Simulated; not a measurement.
# SiGeH4 (triplet): one geometry, many settings at distance Ge1–H5 along a hydrogen transfer = 1.648 Å

What do other methods and options give for SiGeH4 (triplet) at this geometry, and how long do they take?

Program: an electronic-structure code, Gaussian basis. Level of theory: the settings change from run to run. These are calculated values, not measurements.

15 further runs of the same task are left out: 13 that didn't finish, 2 set aside as unsound or not needed.

## (1) The geometry

The geometry derives from fragments relaxed apart (PBE0/def2-TZVP) and kept rigid, so it is no stationary point. A hydrogen atom is moved between rigid fragments. No spin-orbit coupling is included. The filled d shell of Ge may be among the frozen orbitals whatever the setting's name suggests; the logs give the count.

6 atoms, charge 0, spin multiplicity 3.

Atoms are counted from 1 here; the program's logs count them from 0.

Bond lengths: Ge1–H2 1.534 Å, Ge1–H3 1.534 Å, Ge1–H4 1.534 Å, Ge1–H5 1.648 Å. Angles: H2–Ge1–H3 109.5°, H2–Ge1–H4 109.5°, H2–Ge1–H5 109.5°, H3–Ge1–H4 109.5°, H3–Ge1–H5 109.5°, H4–Ge1–H5 109.5°.

## (2) NEVPT2(2,3)/STO-3G

in.yaml reads:

```yaml
crystal:
  periodic: [false, false, false]
  atoms:
    - {symbol: Ge, position_ang: [-1.012638, 0.000000, 0.000000]}
    - {symbol: H, position_ang: [-1.524088, 1.446599, 0.000000]}
    - {symbol: H, position_ang: [-1.524087, -0.723300, 1.252792]}
    - {symbol: H, position_ang: [-1.524088, -0.723299, -1.252792]}
    - {symbol: H, position_ang: [0.635362, 0.000000, 0.000000]}
    - {symbol: Si, position_ang: [2.760362, 0.000000, 0.000000]}
basis:
  gaussian: {orbitals: STO-3G}
magnetization: {spin_polarized: false, initial_magnetization: 2}
correlation: {method: sc_nevpt2, electrons: valence, active_space: {window: {electrons: 2, orbitals: 3}}}
scf: {lower_state_search: off}
```

Started as:

```bash
$ dft run in.yaml --threads 1 --pin off --events-out ev --progress --plain --max-ram 2393MiB
```

What it wrote:

```text
Functional definition: HF
  name "HF"
  cite "Fock, Z. Phys. 61, 126 (1930) doi:10.1007/BF01340294"
  parent pbe
  exchange = exact_x
  correlation = 0
these checks for a lower state are left out or cut short: stability, starts, cluster_reference, orbital_swaps, neighbouring_geometries, increment
322 factors; integrals over basis functions are off by at most 2.3e-5 eV
mean field evaluation 1: about -63661.0722 eV, gradient 6.4e0 eV
mean field evaluation 2: about -63661.0837 eV, gradient 6.4e0 eV
mean field evaluation 4: about -63661.5666 eV, gradient 2.9e-1 eV
mean field evaluation 8: about -63661.5670 eV, gradient 5.6e-4 eV
mean field evaluation 16: about -63661.5670 eV, gradient 3.8e-6 eV
mean field -63661.56700843 eV, -2339.5194361999 hartree, gradient 3.8e-6 eV, S^2 2.000000; 0 other end points of the search recorded, 0 dependent functions left out
reference -63661.56700843 eV, -2339.5194361999 hartree; 26, 24 occupied and 5, 7 virtual orbitals, 322 factors
state -63661.76849310 eV, -2339.5268406249 hartree
state -63661.76849310 eV, -2339.5268406249 hartree; corrected -63663.22751602 eV, -2339.5804587281 hartree
WARN: 1 active orbitals are nearly empty or full. The corrections depend on them more than the energy does, and are more stable in an active space without them
Total energy: -63663.22751602 eV, -2339.5804587281 hartree
Checks for a lower state left out: stability, starts, cluster_reference, orbital_swaps, neighbouring_geometries, increment
```

Run time: 0.66 s. Hardware: 1 thread of Intel Xeon Platinum 8259CL at 2.50GHz, shared host.

From the report: 4 determinants; active occupations 1.00, 1.00, 0.00. The report marks this result as in doubt.

## (3) BCCD/cc-pVDZ

Changes to in.yaml since step 2:

```diff
@@ -10,5 +10,6 @@
 basis:
-  gaussian: {orbitals: STO-3G}
-magnetization: {spin_polarized: false, initial_magnetization: 2}
-correlation: {method: sc_nevpt2, electrons: valence, active_space: {window: {electrons: 2, orbitals: 3}}}
-scf: {lower_state_search: off}
+  gaussian: {orbitals: cc-pVDZ}
+magnetization: {spin_polarized: true, initial_magnetization: 2}
+hamiltonian: {xc: {name: PBE}}
+correlation: {method: bccd, electrons: outside_noble_gas}
+scf: {omitted_lower_state_checks: [cluster_reference]}
```

Same command.

What it wrote, cut to the lines that bear on the results:

```text
Functional definition: PBE
  name "PBE"
  cite "Perdew, Burke & Ernzerhof, Phys. Rev. Lett. 77, 3865 (1996) doi:10.1103/PhysRevLett.77.3865"
  parent pbe
[...]
682 factors; integrals over basis functions are off by at most 1.6e-3 eV
[...]
mean field -64443.37146987 eV, -2368.2502202315 hartree, gradient 1.9e-6 eV, S^2 2.005052; 7 other end points of the search recorded, 0 dependent functions left out
19 core orbitals not correlated: weight in the atoms' cores, before any rotation towards them, 0.999 or more for the frozen orbitals, at most 0.000 for the correlated occupied ones
reference -64394.61895335 eV, -2366.4585982954 hartree; 7, 5 occupied and 39, 41 virtual orbitals, 682 factors
second order -4.70668822 eV of doubles, -0.36380923 eV of singles
cycle   1  -5.91093253 eV  change   -8.4e-1 eV  update   7.1e-2
[...]
cycle  11  -6.22790059 eV  change   -2.2e-6 eV  update   9.0e-6
Total energy: -64400.84685395 eV, -2366.6874694208 hartree
Checks for a lower state left out: cluster_reference
```

Run time: 12 s. Hardware: 1 thread of Intel Xeon Platinum 8259CL at 2.50GHz, shared host.

From the report: ⟨S²⟩ of the determinant 2.005 (pure triplet: 2.00); correlation -6.2279 eV; largest double amplitude 0.06.

## (4) CCSD(T) on UHF/cc-pVDZ

Changes to in.yaml since step 3:

```diff
@@ -12,4 +12,3 @@
 magnetization: {spin_polarized: true, initial_magnetization: 2}
-hamiltonian: {xc: {name: PBE}}
-correlation: {method: bccd, electrons: outside_noble_gas}
+correlation: {method: ccsd_t, electrons: valence}
 scf: {omitted_lower_state_checks: [cluster_reference]}
```

The command is unchanged.

What it wrote, cut to the lines that bear on the results:

```text
Functional definition: HF
  name "HF"
  cite "Fock, Z. Phys. 61, 126 (1930) doi:10.1007/BF01340294"
  parent pbe
[...]
682 factors; integrals over basis functions are off by at most 1.6e-3 eV
[...]
mean field -64395.45754275 eV, -2366.4894158873 hartree, gradient 8.1e-6 eV, S^2 2.018824; 8 other end points of the search recorded, 0 dependent functions left out
14 core orbitals not correlated: weight in the atoms' cores, before any rotation towards them, 1.000 or more for the frozen orbitals, at most 0.000 for the correlated occupied ones
reference -64395.45754275 eV, -2366.4894158873 hartree; 12, 10 occupied and 39, 41 virtual orbitals, 682 factors
second order -4.99304688 eV of doubles, -0.00000000 eV of singles
cycle   1  -5.89132677 eV  change   -9.0e-1 eV  update   8.0e-2
[...]
cycle  11  -6.28309532 eV  change    3.7e-6 eV  update   1.1e-5
perturbative correction -0.14815190 eV, -0.0054444820 hartree
Total energy: -64401.88878997 eV, -2366.7257598635 hartree
Checks for a lower state left out: cluster_reference
```

It took 11 s on 1 thread of Intel Xeon Platinum 8259CL at 2.50GHz, shared host.

From the report: ⟨S²⟩ of the determinant 2.019 (pure triplet: 2.00); correlation -6.4312 eV; T1 0.011; largest double amplitude 0.06.

## (5) CCSDT(Q) on UHF/STO-3G

Changes to in.yaml since step 4:

```diff
@@ -10,5 +10,6 @@
 basis:
-  gaussian: {orbitals: cc-pVDZ}
+  gaussian: {orbitals: STO-3G}
 magnetization: {spin_polarized: true, initial_magnetization: 2}
-correlation: {method: ccsd_t, electrons: valence}
+correlation: {method: ccsdt_q, electrons: valence}
+accuracy: high
 scf: {omitted_lower_state_checks: [cluster_reference]}
```

Same command.

What it wrote, cut to the lines that bear on the results:

```text
Functional definition: HF
  name "HF"
  cite "Fock, Z. Phys. 61, 126 (1930) doi:10.1007/BF01340294"
  parent pbe
[...]
450 factors; integrals over basis functions are off by at most 1.4e-8 eV
[...]
mean field -63661.78443811 eV, -2339.5274265932 hartree, gradient 2.7e-8 eV, S^2 2.002095; 6 other end points of the search recorded, 0 dependent functions left out
14 core orbitals not correlated: weight in the atoms' cores, before any rotation towards them, 1.000 or more for the frozen orbitals, at most 0.000 for the correlated occupied ones
reference -63661.78443811 eV, -2339.5274265932 hartree; 12, 10 occupied and 5, 7 virtual orbitals, 450 factors
second order -1.47561032 eV of doubles, -0.00000000 eV of singles
cycle   1  -1.96217713 eV  change   -4.9e-1 eV  update   6.3e-2
[...]
cycle  44  -2.27982173 eV  change   3.8e-11 eV  update   2.4e-9
perturbative correction -0.00072892 eV, -0.0000267872 hartree
Total energy: -63664.06498875 eV, -2339.6112352836 hartree
Checks for a lower state left out: cluster_reference
```

Run time: 16 s. Hardware: 1 thread of Intel Xeon Platinum 8259CL at 2.50GHz, shared host; peak memory 0.36 GiB.

From the report: ⟨S²⟩ of the determinant 2.002 (pure triplet: 2.00); correlation -2.2806 eV; T1 0.003; largest double amplitude 0.08.

## (6) MP2 on UHF/6-31G*

Changes to in.yaml since step 5:

```diff
@@ -10,6 +10,5 @@
 basis:
-  gaussian: {orbitals: STO-3G}
+  gaussian: {orbitals: "6-31G*"}
 magnetization: {spin_polarized: true, initial_magnetization: 2}
-correlation: {method: ccsdt_q, electrons: valence}
-accuracy: high
-scf: {omitted_lower_state_checks: [cluster_reference]}
+correlation: {method: mp2, electrons: outside_noble_gas}
+output: {forces: true}
```

The command is unchanged.

What it wrote, cut to the lines that bear on the results:

```text
Functional definition: HF
  name "HF"
  cite "Fock, Z. Phys. 61, 126 (1930) doi:10.1007/BF01340294"
  parent pbe
[...]
603 factors; integrals over basis functions are off by at most 3.9e-4 eV
[...]
mean field -64387.82789286 eV, -2366.2090314253 hartree, gradient 2.5e-6 eV, S^2 2.013830; 10 other end points of the search recorded, 0 dependent functions left out
19 core orbitals not correlated: weight in the atoms' cores, before any rotation towards them, 1.000 or more for the frozen orbitals, at most 0.000 for the correlated occupied ones
reference -64387.82789286 eV, -2366.2090314253 hartree; 7, 5 occupied and 36, 38 virtual orbitals, 603 factors
second order -3.48553040 eV of doubles, -0.00000000 eV of singles
[...]
Total energy: -64391.31342325 eV, -2366.3371223048 hartree
Atom 0 at    -1.012638     0.000000     0.000000 Å, force     0.893879    -0.000004    -0.000000 eV/Å
Atom 1 at    -1.524088     1.446599     0.000000 Å, force     0.098036     0.189168    -0.000000 eV/Å
Atom 2 at    -1.524087    -0.723300     1.252792 Å, force     0.098036    -0.094582     0.163819 eV/Å
Atom 3 at    -1.524088    -0.723299    -1.252792 Å, force     0.098036    -0.094582    -0.163819 eV/Å
Atom 4 at     0.635362     0.000000     0.000000 Å, force    -1.193265     0.000001    -0.000000 eV/Å
Atom 5 at     2.760362     0.000000     0.000000 Å, force     0.005278    -0.000000     0.000000 eV/Å
Dipole moment:    -0.403259     0.000000    -0.000000 e Å
```

Wall time 8 s (1 thread of Intel Xeon Platinum 8259CL at 2.50GHz, shared host).

From the report: ⟨S²⟩ of the determinant 2.014 (pure triplet: 2.00).

## (7) HF/cc-pVDZ

Changes to in.yaml since step 6:

```diff
@@ -10,5 +10,5 @@
 basis:
-  gaussian: {orbitals: "6-31G*"}
+  gaussian: {orbitals: cc-pVDZ, point_charges: [{charge: -1.00, position_ang: [5.262, 0.677, -0.243]}]}
 magnetization: {spin_polarized: true, initial_magnetization: 2}
-correlation: {method: mp2, electrons: outside_noble_gas}
-output: {forces: true}
+hamiltonian: {xc: hf}
+output: {forces: true, orbitals: {seedname: orbitals}}
```

Same command.

What it wrote, cut to the lines that bear on the results:

```text
Functional definition: HF
  name "HF"
  cite "Fock, Z. Phys. 61, 126 (1930) doi:10.1007/BF01340294"
  parent pbe
[...]
682 factors; integrals over basis functions are off by at most 1.6e-3 eV
[...]
mean field -64396.46363593 eV, -2366.5263891297 hartree, gradient 2.5e-5 eV, S^2 2.018041; 0 other end points of the search recorded, 0 dependent functions left out
[...]
reference -64396.46363593 eV, -2366.5263891297 hartree; 26, 24 occupied and 39, 41 virtual orbitals, 682 factors
Total energy: -64396.46363593 eV, -2366.5263891297 hartree
Atom 0 at    -1.012638     0.000000     0.000000 Å, force     1.713611    -0.032216     0.011818 eV/Å
Atom 1 at    -1.524088     1.446599     0.000000 Å, force    -0.034576     0.026621     0.001041 eV/Å
Atom 2 at    -1.524087    -0.723300     1.252792 Å, force    -0.074604    -0.023802     0.036633 eV/Å
Atom 3 at    -1.524088    -0.723299    -1.252792 Å, force    -0.060933    -0.021799    -0.031095 eV/Å
Atom 4 at     0.635362     0.000000     0.000000 Å, force    -2.207638     0.003355    -0.001250 eV/Å
Atom 5 at     2.760362     0.000000     0.000000 Å, force     2.100389     0.495572    -0.177842 eV/Å
Dipole moment:     0.414015     0.126131    -0.045220 e Å
```

Wall time 4 s (1 thread of Intel Xeon Platinum 8259CL at 2.50GHz, shared host).

From the report: ⟨S²⟩ of the determinant 2.018 (pure triplet: 2.00).

## (8) CCSD(T) on ROHF/cc-pVDZ

Changes to in.yaml since step 7:

```diff
@@ -10,5 +10,4 @@
 basis:
-  gaussian: {orbitals: cc-pVDZ, point_charges: [{charge: -1.00, position_ang: [5.262, 0.677, -0.243]}]}
-magnetization: {spin_polarized: true, initial_magnetization: 2}
-hamiltonian: {xc: hf}
-output: {forces: true, orbitals: {seedname: orbitals}}
+  gaussian: {orbitals: cc-pVDZ}
+magnetization: {spin_polarized: false, initial_magnetization: 2}
+correlation: {method: ccsd_t, electrons: valence, diis_vectors: 1}
```

The command is unchanged.

What it wrote, cut to the lines that bear on the results:

```text
Functional definition: HF
  name "HF"
  cite "Fock, Z. Phys. 61, 126 (1930) doi:10.1007/BF01340294"
  parent pbe
[...]
682 factors; integrals over basis functions are off by at most 1.6e-3 eV
[...]
mean field -64395.34384132 eV, -2366.4852374367 hartree, gradient 1.4e-6 eV, S^2 2.000000; 8 other end points of the search recorded, 0 dependent functions left out
[...]
determinant -64395.34384132 eV, -2366.4852374367 hartree, with singles and doubles -64401.73776092 eV, -2366.7202096480 hartree
determinant -64394.71150571 eV, -2366.4619995315 hartree, with singles and doubles -64401.20248635 eV, -2366.7005386706 hartree
determinant -64395.34384132 eV, -2366.4852374367 hartree, with singles and doubles -64401.73752271 eV, -2366.7202008942 hartree
determinant -64394.71150571 eV, -2366.4619995315 hartree, with singles and doubles -64401.20220662 eV, -2366.7005283907 hartree
14 core orbitals not correlated: weight in the atoms' cores, before any rotation towards them, 1.000 or more for the frozen orbitals, at most 0.000 for the correlated occupied ones
reference -64395.34384132 eV, -2366.4852374367 hartree; 12, 10 occupied and 39, 41 virtual orbitals, 682 factors
second order -5.04046031 eV of doubles, -0.06542187 eV of singles
cycle   1  -6.39367390 eV  change    7.5e-6 eV  update   2.7e-6
perturbative correction -0.15061653 eV, -0.0055350553 hartree
Total energy: -64401.88813175 eV, -2366.7257356742 hartree
```

It took 26 s on 1 thread of Intel Xeon Platinum 8259CL at 2.50GHz, shared host; peak memory 0.25 GiB.

From the report: correlation -6.5443 eV; T1 0.013; largest double amplitude 0.06.

## (9) CCSDT(Q) on ROHF/6-31G

Changes to in.yaml since step 8:

```diff
@@ -10,4 +10,4 @@
 basis:
-  gaussian: {orbitals: cc-pVDZ}
+  gaussian: {orbitals: 6-31G}
 magnetization: {spin_polarized: false, initial_magnetization: 2}
-correlation: {method: ccsd_t, electrons: valence, diis_vectors: 1}
+correlation: {method: ccsdt_q, electrons: outside_noble_gas}
```

Launched as before.

What it wrote, cut to the lines that bear on the results:

```text
Functional definition: HF
  name "HF"
  cite "Fock, Z. Phys. 61, 126 (1930) doi:10.1007/BF01340294"
  parent pbe
[...]
940 factors; integrals over basis functions are off by at most 5.6e-8 eV
[...]
mean field -64385.94419732 eV, -2366.1398068909 hartree, gradient 1.5e-6 eV, S^2 2.000000; 9 other end points of the search recorded, 0 dependent functions left out
[...]
determinant -64385.94419732 eV, -2366.1398068909 hartree, with singles and doubles -64389.03633528 eV, -2366.2534408652 hartree
determinant -64385.29448122 eV, -2366.1159302646 hartree, with singles and doubles -64388.45015182 eV, -2366.2318990203 hartree
19 core orbitals not correlated: weight in the atoms' cores, before any rotation towards them, 0.998 or more for the frozen orbitals, at most 0.001 for the correlated occupied ones
reference -64385.94419732 eV, -2366.1398068909 hartree; 7, 5 occupied and 24, 26 virtual orbitals, 940 factors
second order -2.19244604 eV of doubles, -0.02055948 eV of singles
cycle   1  -2.78806239 eV  change   -5.8e-1 eV  update   7.0e-2
[...]
cycle  16  -3.14736773 eV  change    8.4e-7 eV  update   6.7e-7
perturbative correction -0.00112485 eV, -0.0000413376 hartree
Total energy: -64389.09268990 eV, -2366.2555118592 hartree
```

Wall time 32 s (1 thread of Intel Xeon Platinum 8259CL at 2.50GHz, shared host); peak memory 0.43 GiB.

From the report: correlation -3.1485 eV; T1 0.013; largest double amplitude 0.06.

## (10) The runs in one table

Where basis and cores are those of an earlier UCCSDT(Q)/cc-pVDZ run (-64401.3434 eV), and the state is the same kind, the miss against it is given. † marks a result that the program doubts.

```
                             level         correlated  functions  energy (eV)  from UCCSDT(Q) (meV)    time
              NEVPT2(2,3)/STO-3G †            valence         31  -63663.2275                        0.66 s
    BCCD/cc-pVDZ (on PBE orbitals)  outside noble gas         65  -64400.8469                 496.6    12 s
            CCSD(T) on UHF/cc-pVDZ            valence         65  -64401.8888                          11 s
            CCSDT(Q) on UHF/STO-3G            valence         31  -63664.0650                          16 s
                 MP2 on UHF/6-31G*  outside noble gas         62  -64391.3134                           8 s
HF/cc-pVDZ (beside a point charge)                            65  -64396.4636                           4 s
           CCSD(T) on ROHF/cc-pVDZ            valence         65  -64401.8881                          26 s
            CCSDT(Q) on ROHF/6-31G  outside noble gas         50  -64389.0927                          32 s
```

## (11) Summary of results

| quantity | value |
| --- | --- |
| runs | 8 |
| quickest | NEVPT2(2,3)/STO-3G †, 0.66 s |
| slowest | CCSDT(Q) on ROHF/6-31G, 32 s |

**Reading.** Total energies in different bases, with other cores or another treatment of relativity can't be set against each other. CCSDT(Q) on ROHF/6-31G took 48 times as long as NEVPT2(2,3)/STO-3G †; the jobs differ in more than the method. Cores frozen from Kohn-Sham orbitals shift the total energy.
